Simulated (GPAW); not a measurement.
# ZrTiSe4 (P2/m) in GPAW: single point with TB-mBJ

Aim: the single point of ZrTiSe4 with TB-mBJ.

Program: GPAW 26.7.0. These are calculated values, not measurements. Logs are shortened: lines on timing, memory, paths and dates and some standing lists are left out, and cuts for length are marked. The log counts tension as positive stress, the text compression.

**1. The crystal as given**

The structure is monoclinic, space group P2/m (No. 10). The conventional cell has a = 6.100 Å, b = 3.669 Å, c = 6.200 Å, α = 90.00°, β = 90.00°, γ = 90.00°. Zr (site symmetry 2/m) has 6 Se at 2.55 to 2.61 Å as nearest neighbours. Se (site symmetry m) has 1 Zr at 2.55 Å and 2 Ti at 2.61 Å as nearest neighbours. Around Se (site symmetry m) lie 1 Ti at 2.55 Å and 2 Zr at 2.61 Å. Ti (site symmetry 2/m) is surrounded by 6 Se at 2.55 to 2.61 Å.

**2. Single point, TB-mBJ**

File run.py:

```python
from ase import Atoms
from ase.dft.bandgap import bandgap
from ase.io import write
from gpaw import GPAW, PW

atoms = Atoms(['Zr', 'Se', 'Se', 'Se', 'Se', 'Ti'],
              cell=[[6.1, 0.0, 0.0],
                    [0.0, 3.669, 0.0],
                    [0.0, 0.0, 6.2]],
              scaled_positions=[[0.0, 0.5, 0.5],
                                [0.75, 0.5, 0.17],
                                [0.25, 0.5, 0.83],
                                [0.75, 0.0, 0.67],
                                [0.25, 0.0, 0.33],
                                [0.0, 0.0, 0.0]],
              pbc=True)

calc = GPAW(mode=PW(600),
            xc='TB09',
            kpts={'size': (4, 6, 4), 'gamma': True},
            occupations={'name': 'fermi-dirac', 'width': 0.05},
            nbands=43,
            convergence={'density': 1e-05, 'energy': 1e-05},
            eigensolver='cg',
            maxiter=150,
            txt='gpaw.txt')
atoms.calc = calc
energy = atoms.get_potential_energy()
calc.write('gs.gpw')
write('result.traj', atoms)
print('Fermi level:', round(calc.get_fermi_level(), 4), 'eV')
print(f'Gap: {bandgap(calc)[0]:.4f} eV, direct: {bandgap(calc, direct=True)[0]:.4f} eV')
```

Potentials or basis: GPAW PAW data sets for LDA (gpaw-data 1.2.1), pw.

Command:

```sh
$ OMP_NUM_THREADS=1 python run.py
```

gpaw.txt:

```text
___ ___ ___ _ _ _
 |   |   |_  | | | |
 | | | | | . | | | |
 |__ |  _|___|_____|  26.7.0
 |___|_|

Input parameters:
  convergence: {density: 1e-05,
                energy: 1e-05}
  eigensolver: cg
  kpts: {gamma: True,
         size: (4, 6, 4)}
  maxiter: 150
  mode: {ecut: 600.0,
         name: pw}
  nbands: 43
  occupations: {name: fermi-dirac,
                width: 0.05}
  xc: TB09

System changes: positions, numbers, cell, pbc, initial_charges, initial_magmoms

Initialize ...

species:
  Zr:
    name:    Zirconium
    Z:       40.0
    valence: 12
    core:    28
    charge:  0.0  # [|e|]
    compensation charges:
      type: gauss
      rc: 0.40  # [Å]
      lmax: 2
    cutoffs:
      filter: 2.39  # [Å]
      core: 1.59  # [Å]
    projectors
    | kind |    occ | energy [eV] | rcut [Å] |
    |------|--------|-------------|----------|
    |   4s |  2.000 |     -54.491 |    1.323 |
    |   5s |  2.000 |      -4.587 |    1.323 |
    |   4p |  6.000 |     -32.510 |    1.334 |
    |   5p |  0.000 |      -1.548 |    1.334 |
    |   4d |  2.000 |      -3.736 |    1.244 |
    |    d |        |      23.475 |    1.244 |

    Using partial waves for Zr as LCAO basis

  Se:
    name:    Selenium
    Z:       34.0
    valence: 6
    core:    28
    charge:  0.0  # [|e|]
    compensation charges:
      type: gauss
      rc: 0.27  # [Å]
      lmax: 2
    cutoffs:
      filter: 1.77  # [Å]
      core: 2.67  # [Å]
    projectors
    | kind |    occ | energy [eV] | rcut [Å] |
    |------|--------|-------------|----------|
    |   4s |  2.000 |     -17.472 |    0.847 |
    |   4p |  4.000 |      -6.656 |    1.005 |
    |    s |        |       9.739 |    0.847 |
    |    p |        |      20.555 |    1.005 |
    |    d |        |       0.000 |    0.847 |

    Using partial waves for Se as LCAO basis

  Ti:
    name:    Titanium
    Z:       22.0
    valence: 12
    core:    10
    charge:  0.0  # [|e|]
    compensation charges:
      type: gauss
      rc: 0.38  # [Å]
      lmax: 2
    cutoffs:
      filter: 2.23  # [Å]
      core: 1.02  # [Å]
    projectors
    | kind |    occ | energy [eV] | rcut [Å] |
    |------|--------|-------------|----------|
    |   3s |  2.000 |     -62.257 |    1.270 |
    |   4s |  2.000 |      -4.593 |    1.270 |
    |   3p |  6.000 |     -38.791 |    1.058 |
    |   4p |  0.000 |      -1.536 |    1.058 |
    |   3d |  2.000 |      -4.463 |    1.058 |
    |    d |        |      22.748 |    1.058 |

    Using partial waves for Ti as LCAO basis

Reference energy: -385029.206317  # eV

Spin-paired calculation

Convergence criteria:
 Maximum [total energy] change in last 3 cyles: 1e-05 eV / valence electron
 Maximum integral of absolute [dens]ity change: 1e-05 electrons / valence electron
 Maximum integral of absolute [eigenst]ate change: 4e-08 eV^2 / valence electron
 Maximum number of scf [iter]ations: 150
 (Square brackets indicate name in SCF output, whereas a 'c' in
 the SCF output indicates the quantity has converged.)

Symmetries present (total): 4

  ( 1  0  0)  ( 1  0  0)  (-1  0  0)  (-1  0  0)
  ( 0  1  0)  ( 0 -1  0)  ( 0  1  0)  ( 0 -1  0)
  ( 0  0  1)  ( 0  0  1)  ( 0  0 -1)  ( 0  0 -1)

96 k-points: 4 x 6 x 4 Monkhorst-Pack grid + [1/8,1/12,1/8]
40 k-points in the irreducible part of the Brillouin zone
       k-points in crystal coordinates                weights
   0:     0.00000000    0.00000000    0.00000000          1/96
   1:     0.00000000    0.00000000    0.25000000          2/96
   2:     0.00000000    0.00000000    0.50000000          1/96
   3:     0.00000000    0.16666667    0.00000000          2/96
   4:     0.00000000    0.16666667    0.25000000          4/96
   5:     0.00000000    0.16666667    0.50000000          2/96
   6:     0.00000000    0.33333333    0.00000000          2/96
   7:     0.00000000    0.33333333    0.25000000          4/96
   8:     0.00000000    0.33333333    0.50000000          2/96
   9:     0.00000000    0.50000000    0.00000000          1/96
          ...
  39:     0.50000000    0.50000000    0.50000000          1/96

Wave functions: Plane wave expansion
  Cutoff energy: 600.000 eV
  Number of coefficients (min, max): 4610, 4656
  Pulay-stress correction: 0.000000 eV/Ang^3 (de/decut=0.000000)
  Using FFTW library
  ScaLapack parameters: grid=1x1, blocksize=None
  Wavefunction extrapolation:
    Improved wavefunction reuse through dual PAW basis

Occupation numbers: Fermi-Dirac:
  width: 0.0500  # eV

Eigensolver
   CG(niter=4, rtol=3.0e-01)

Densities:
  Coarse grid: 35*21*36 grid
  Fine grid: 70*42*72 grid
  Total Charge: 0.000000

Density mixing:
  Method: separate
  Backend: msr1
  Linear mixing parameter: 0.05
  old densities: 10
  Width of damping distribution: 1.1
  Damping of long wavelength oscillations: 20

Hamiltonian:
  XC and Coulomb potentials evaluated on a 70*42*72 grid
  Using the TB09 Exchange-Correlation functional
  External potential:
    NoExternalPotential

XC parameters: TB09 with 2 nearest neighbor stencil

Number of atoms: 6
Number of atomic orbitals: 42
Number of bands in calculation: 43
Number of valence electrons: 48
Bands to converge: occupied

... initialized

Initializing position-dependent things.

Density initialized from atomic densities
Creating initial wave functions:
  42 bands from LCAO basis set
  1 band from random numbers

   .--------------.
  /|              |
 * |  Se          |
 | |              |
 | |              |
 |Zr        Se    |
 | |              |
 | | Se           |
 | .---------Se---.
 |/              /
 Ti-------------*

Atomic positions and initial magnetic moments

Positions:
   0 Zr     0.000000    1.834500    3.100000    ( 0.0000,  0.0000,  0.0000)
   1 Se     4.575000    1.834500    1.054000    ( 0.0000,  0.0000,  0.0000)
   2 Se     1.525000    1.834500    5.146000    ( 0.0000,  0.0000,  0.0000)
   3 Se     4.575000    0.000000    4.154000    ( 0.0000,  0.0000,  0.0000)
   4 Se     1.525000    0.000000    2.046000    ( 0.0000,  0.0000,  0.0000)
   5 Ti     0.000000    0.000000    0.000000    ( 0.0000,  0.0000,  0.0000)

Unit cell:
           periodic     x           y           z      points  spacing
  1. axis:    yes    6.100000    0.000000    0.000000    35     0.1743
  2. axis:    yes    0.000000    3.669000    0.000000    21     0.1747
  3. axis:    yes    0.000000    0.000000    6.200000    36     0.1722

  Lengths:   6.100000   3.669000   6.200000
  Angles:   90.000000  90.000000  90.000000

Effective grid spacing dv^(1/3) = 0.1737

iter:   1 13266.422370
iter:   2 13265.714235   +2.00  -0.87
iter:   3 13273.726949   +1.23  -0.83
iter:   4 13272.091635   +0.78  -1.14
iter:   5 13275.339207   +0.37  -1.03
iter:   6 13276.417242   +0.18  -1.23
iter:   7 13278.440940   -0.58  -1.24
iter:   8 13281.349171   -0.07  -1.32
iter:   9 13283.673820   -0.20  -1.52
iter:  10 13287.187164   -0.84  -1.70
[... 97 further cycles ...]
iter: 108 13283.529551   -5.35  -4.49
iter: 109 13283.529658   -5.33  -4.38
iter: 110 13283.529206c  -5.58  -4.30
iter: 111 13283.528383   -5.80  -4.79
iter: 112 13283.528560   -6.26  -4.72
iter: 113 13283.528893   -6.85  -5.56c
iter: 114 13283.528927c  -6.86  -5.48c
iter: 115 13283.529031c  -7.14  -5.40c
iter: 116 13283.528928c  -7.37  -5.32c
iter: 117 13283.529005c  -7.53c -5.24c

Converged after 117 iterations.

Dipole moment: (-0.000000, -0.000000, 0.000000) |e|*Ang

Energy contributions relative to reference atoms: (reference = -385029.206317)

Kinetic:         -9.790167
Potential:      +10.650549
External:        +0.000000
XC:            +13284.747867
Entropy (-ST):   -0.005281
Local:           -2.076603
SIC:             +0.000000
--------------------------
Free energy:   +13283.526365
Extrapolated:  +13283.529005

Showing only first 2 kpts
 Kpt  Band  Eigenvalues  Occupancy
  0    22      6.32187    1.86529
  0    23      6.44378    1.09460
  0    24      6.65723    0.03328
  0    25      6.97603    0.00006

  1    22      5.68125    2.00000
  1    23      6.19604    1.98841
  1    24      6.72499    0.00869
  1    25      7.43981    0.00000

Fermi level: 6.45327

Gap: 0.069 eV
Transition (v -> c):
  (s=0, k=0, n=23, [0.00, 0.00, 0.00]) -> (s=0, k=39, n=24, [0.50, 0.50, 0.50])
Direct/indirect transitions are different
Direct gap: 0.213 eV
Transition at: (s=0, k=0, n=23, [0.00, 0.00, 0.00])
Writing to gs.gpw (mode='')
```

It took 34 min on 1 thread of Arm Neoverse V2, shared host; peak memory 0.58 GiB.

What came out:

```yaml
Band_gap_on_the_k_mesh: 0.07 eV, indirect (least direct gap 0.21 eV)
```

Caveat: a model potential gives levels but no total energy. A k mesh can miss the band edges.
